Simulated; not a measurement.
# Ag-Zn mixtures: scan of ordered alloys across composition

Aim: a scan of ordered alloys across composition, for Ag-Zn mixtures, run from a script.

Program: the Python package of the program. Level of theory: DFT r2SCAN, plane waves, PAW. These are calculated values, not measurements.

**What was measured.**

“Polycyclic aromatic chains on metals and insulating layers by repetitive [3+2] cycloadditions”, 2020, pmc:7083871 quotes, for a bulk crystal of Ag: lattice constant a 4.085 Å.

The runs below are set against these values where they give the same quantity.

### 1 The system

Ag Fm-3m: It takes space group Fm-3m (No. 225, cubic). Conventional cell: a = 4.090 Å, b = 4.090 Å, c = 4.090 Å, α = 90.00°, β = 90.00°, γ = 90.00°. Ag (site symmetry m-3m) is surrounded by 12 Ag at 2.89 Å.

ZnAg3 Pm-3m: It takes space group Pm-3m (No. 221, cubic). Conventional cell: a = 4.053 Å, b = 4.053 Å, c = 4.053 Å, α = 90.00°, β = 90.00°, γ = 90.00°. Zn (site symmetry m-3m) has 12 Ag at 2.87 Å as nearest neighbours. Around Ag (site symmetry 4/mmm) lie 4 Zn at 2.87 Å and 8 Ag at 2.87 Å.

ZnAg P4/mmm: The structure is tetragonal, space group P4/mmm (No. 123). Conventional cell: a = 2.839 Å, b = 2.839 Å, c = 4.015 Å, α = 90.00°, β = 90.00°, γ = 90.00°. Zn (site symmetry 4/mmm) is surrounded by 4 Zn at 2.84 Å and 8 Ag at 2.84 Å. Ag (site symmetry 4/mmm) has 8 Zn at 2.84 Å and 4 Ag at 2.84 Å as nearest neighbours.

Zn3Ag Pm-3m: Symmetry: Pm-3m, No. 221, cubic system. Conventional cell: a = 3.978 Å, b = 3.978 Å, c = 3.978 Å, α = 90.00°, β = 90.00°, γ = 90.00°. Around Zn (site symmetry 4/mmm) lie 8 Zn at 2.81 Å and 4 Ag at 2.81 Å. Ag (site symmetry m-3m) is surrounded by 12 Zn at 2.81 Å.

Zn Fm-3m: Symmetry: Fm-3m, No. 225, cubic system. Conventional cell: a = 3.940 Å, b = 3.940 Å, c = 3.940 Å, α = 90.00°, β = 90.00°, γ = 90.00°. Zn (site symmetry m-3m) has 12 Zn at 2.79 Å as nearest neighbours.

No structure file is read: the coordinates are typed or built in the script.

### 2 The script

run_alloy.py reads:

```python
from collections import Counter
import warnings

import dft as az
import numpy as np
import pandas as pd


def fcc(first, a):
    return (
        az.Lattice.fcc(a)
        .space_group(225)
        .atom(first, [0, 0, 0])
        .primitive()
    )

A_FIRST, A_LAST = 4.09, 3.94


def compute(name, crystal):
    calc = (
        crystal.calculation()
        .scf(tolerance=1e-07)
        .basis(23 * az.Ha)
        .functional('r2scan')
        .kpoints(spacing=0.27)
        .occupations('fermi_dirac', width=0.05)
        .band_table()
    )
    calc = calc.relax(force_tolerance=0.03, cell=True)
    return calc.run(threads=1, pin='off')

def relaxed_twice(name, crystal):
    # the second pass draws mesh and plane waves anew for the relaxed cell
    first = compute(name, crystal)
    again = az.Crystal(lattice=az.Lattice.of(first.lattice.cell_ang))
    for site in first.report['lattice']['sites']:
        again = again.atom(site['symbol'], site['position_frac'])
    return compute(name, again)


def volume_per_atom(outcome):
    return abs(np.linalg.det(outcome.lattice.cell_ang)) / len(outcome.lattice.sites)


def counts(outcome):
    return Counter(site.symbol for site in outcome.lattice.sites)

warnings.simplefilter('ignore')

phases = {}
for k in range(4 + 1):
    a = A_FIRST + (A_LAST - A_FIRST) * k / 4
    cell = fcc('Ag', a).conventional().resolved()
    sites = [site.position for site in cell.sites if site.symbol == 'Ag']
    for position in sites[:k]:
        cell = cell.substitution('Zn', at=position, replaces='Ag')
    phases[f'Ag{4 - k}Zn{k}'] = cell.resolved()

done = {name: relaxed_twice(name, crystal) for name, crystal in phases.items()}

# mixing quantities against the straight line between the end members, both on this lattice
x = {name: counts(o)['Zn'] / (counts(o)['Ag'] + counts(o)['Zn']) for name, o in done.items()}
first, last = min(x, key=x.get), max(x, key=x.get)
energy = {name: o.report['energy_sigma0_ev'] / len(o.lattice.sites) for name, o in done.items()}
volume = {name: volume_per_atom(o) for name, o in done.items()}
rows = []
for name in sorted(done, key=x.get):
    line = lambda table: (1 - x[name]) * table[first] + x[name] * table[last]
    rows.append((name, x[name], 1000 * (energy[name] - line(energy)), volume[name], 100 * (volume[name] / line(volume) - 1)))
print(pd.DataFrame(rows, columns=['cell', 'x(Zn)', 'E_mix (meV/atom)', 'V (A^3/atom)', 'excess V (%)']).round(4).to_string(index=False))
```

### 3 Launch

Run with:

```
python run_alloy.py
```

Output:

```text
  cell  x(Zn)  E_mix (meV/atom)  V (A^3/atom)  excess V (%)
Ag4Zn0   0.00            0.0000       17.3023        0.0000
Ag3Zn1   0.25          -17.4229       16.4350       -0.7649
Ag2Zn2   0.50          -40.2073       15.5772       -1.5406
Ag1Zn3   0.75          -14.5275       14.8136       -1.7682
Ag0Zn4   1.00            0.0000       14.3396        0.0000
```

It took 4.3 min on 1 thread of Intel Xeon Platinum 8375C at 2.90GHz (Ice Lake), shared host; peak memory 0.82 GiB.

### 4 Run by run

The 10 runs, in the order started:

| run | system | space group at the end | energy (eV/atom) | from the elements (meV/atom) | final volume (Å³/atom) | pressure (GPa) | SCF cycles in all | CPU time (s) |
| --- | --- | --- | --- | --- | --- | --- | --- | --- |
| 1 | Ag (4 atoms) | Fm-3m | -7603.9416 | 0.0 | 17.30 | -0.03 | 23 | 29 |
| 2 | Ag (4 atoms) | Fm-3m | -7603.9416 | 0.0 | 17.30 | -0.03 | 9 | 13 |
| 3 | ZnAg3 (4 atoms) | Pm-3m | -6534.3851 | -17.4 | 16.43 | -0.03 | 24 | 29 |
| 4 | ZnAg3 (4 atoms) | Pm-3m | -6534.3851 | -17.4 | 16.43 | -0.03 | 10 | 14 |
| 5 | ZnAg (4 atoms) | P4/mmm | -5464.8341 | -40.2 | 15.58 | 0.00 | 29 | 66 |
| 6 | ZnAg (4 atoms) | P4/mmm | -5464.8341 | -40.2 | 15.58 | 0.00 | 10 | 24 |
| 7 | Zn3Ag (4 atoms) | Pm-3m | -4395.2345 | -14.5 | 14.81 | -0.03 | 24 | 25 |
| 8 | Zn3Ag (4 atoms) | Pm-3m | -4395.2345 | -14.5 | 14.81 | -0.03 | 10 | 10 |
| 9 | Zn (4 atoms) | Fm-3m | -3325.6278 | 18.3 | 14.20 | -0.01 | 28 | 28 |
| 10 | Zn (4 atoms) | Fm-3m | -3325.6461 | 0.0 | 14.34 | 0.01 | 19 | 17 |

Energies are extrapolated to zero smearing width, as in the script. Totals carry meaning only in balanced differences at one level of theory.

### 5 How the relaxation of run 1 went

Step by step:

```csv
step,energy from step 1 (eV/cell),largest force component (eV/Å),pressure (GPa),volume (Å³)
1,0.0000,0.0000,1.21,68.42
2,0.0004,0.0000,-1.20,70.02
3,-0.0028,0.0000,-0.03,69.21
4,-0.0029,0.0000,-0.03,69.21
```

Step 1 is the start. Step 4 repeats the geometry before it on a plane-wave basis chosen anew for that cell, so its energy need not be comparable with the rows above. Step 2 was tried and not accepted.

|  | before | after | change |
| --- | --- | --- | --- |
| a (Å) | 4.090 | 4.106 | +0.4 % |
| b (Å) | 4.090 | 4.106 | +0.4 % |
| c (Å) | 4.090 | 4.106 | +0.4 % |
| volume (Å³/atom) | 17.10 | 17.30 | +1.2 % |
| shortest distance (Å) | 2.892 | 2.903 | +0.4 % |
| space group (0.01 Å) | Fm-3m | Fm-3m | same |

The run keeps the 192 symmetry operations of the start, so it could not have lowered the symmetry.

### 6 How the relaxation of run 5 went

Step by step:

| step | E - E(step 1) (eV/cell) | largest force component (eV/Å) | pressure (GPa) | volume (Å³) |
| --- | --- | --- | --- | --- |
| 1 | 0.0000 | 0.0000 | -3.50 | 64.72 |
| 2 | -0.0353 | 0.0000 | 1.66 | 61.40 |
| 3 | -0.0400 | 0.0000 | -0.09 | 62.36 |
| 4 | -0.0400 | 0.0000 | 0.00 | 62.31 |
| 5 | -0.0399 | 0.0000 | 0.00 | 62.31 |

Step 1 is the start. Step 5 repeats the geometry before it on a plane-wave basis chosen anew for that cell, so its energy need not be comparable with the rows above.

|  | before | after | change |
| --- | --- | --- | --- |
| a (Å) | 4.015 | 3.880 | -3.4 % |
| b (Å) | 4.015 | 4.008 | -0.2 % |
| c (Å) | 4.015 | 4.008 | -0.2 % |
| volume (Å³/atom) | 16.18 | 15.58 | -3.7 % |
| shortest distance (Å) | 2.839 | 2.789 | -1.8 % |
| space group (0.01 Å) | P4/mmm | P4/mmm | same |

The run keeps the 32 symmetry operations of the start, so it could not have lowered the symmetry.

### 7 What came out

| quantity | value |
| --- | --- |
| runs compared | 10 |
| energy of ZnAg3 (run 3) from the elements | -17 meV/atom |
| energy of ZnAg3 (run 4) from the elements | -17 meV/atom |
| energy of ZnAg (run 5) from the elements | -40 meV/atom |
| energy of ZnAg (run 6) from the elements | -40 meV/atom |
| energy of Zn3Ag (run 7) from the elements | -15 meV/atom |

Mixing energies: -17 meV an atom at x(Zn) = 0.25 (volume -0.8 % off the straight line), -40 meV an atom at x(Zn) = 0.50 (volume -1.5 % off the straight line) and -15 meV an atom at x(Zn) = 0.75 (volume -1.8 % off the straight line). Values this small can change sign on a finer mesh. A measured lattice constant a of Ag is 4.085 Å (quoted in “Polycyclic aromatic chains on metals and insulating layers by repetitive [3+2] cycloadditions”, 2020, pmc:7083871); the calculated 4.106 Å misses it by +0.5 %. 3 values of this kind are on record in papers (4.085 to 4.086 Å); this one was drawn at random among those near their median. That is the cell relaxed with r2SCAN, without thermal expansion or zero-point motion. In run 1, over 1 move the cell grew by 1.2 % in volume, and the space group stayed Fm-3m. In run 5, over 3 moves the cell shrank by 3.7 % in volume, and the space group stayed P4/mmm. Caveats:
- For the metals among these cells the mesh is coarse, so their volumes and pressures are rough.
- The program warned that this SCF threshold is loose for forces or stresses.
- These are small ordered cells, with both end members on the same lattice, which need not be their own; they aren't random solutions. Differences under about 40 meV an atom lie within the error of mesh and functional.
- The cells are prototypes set up for this calculation and needn't exist.
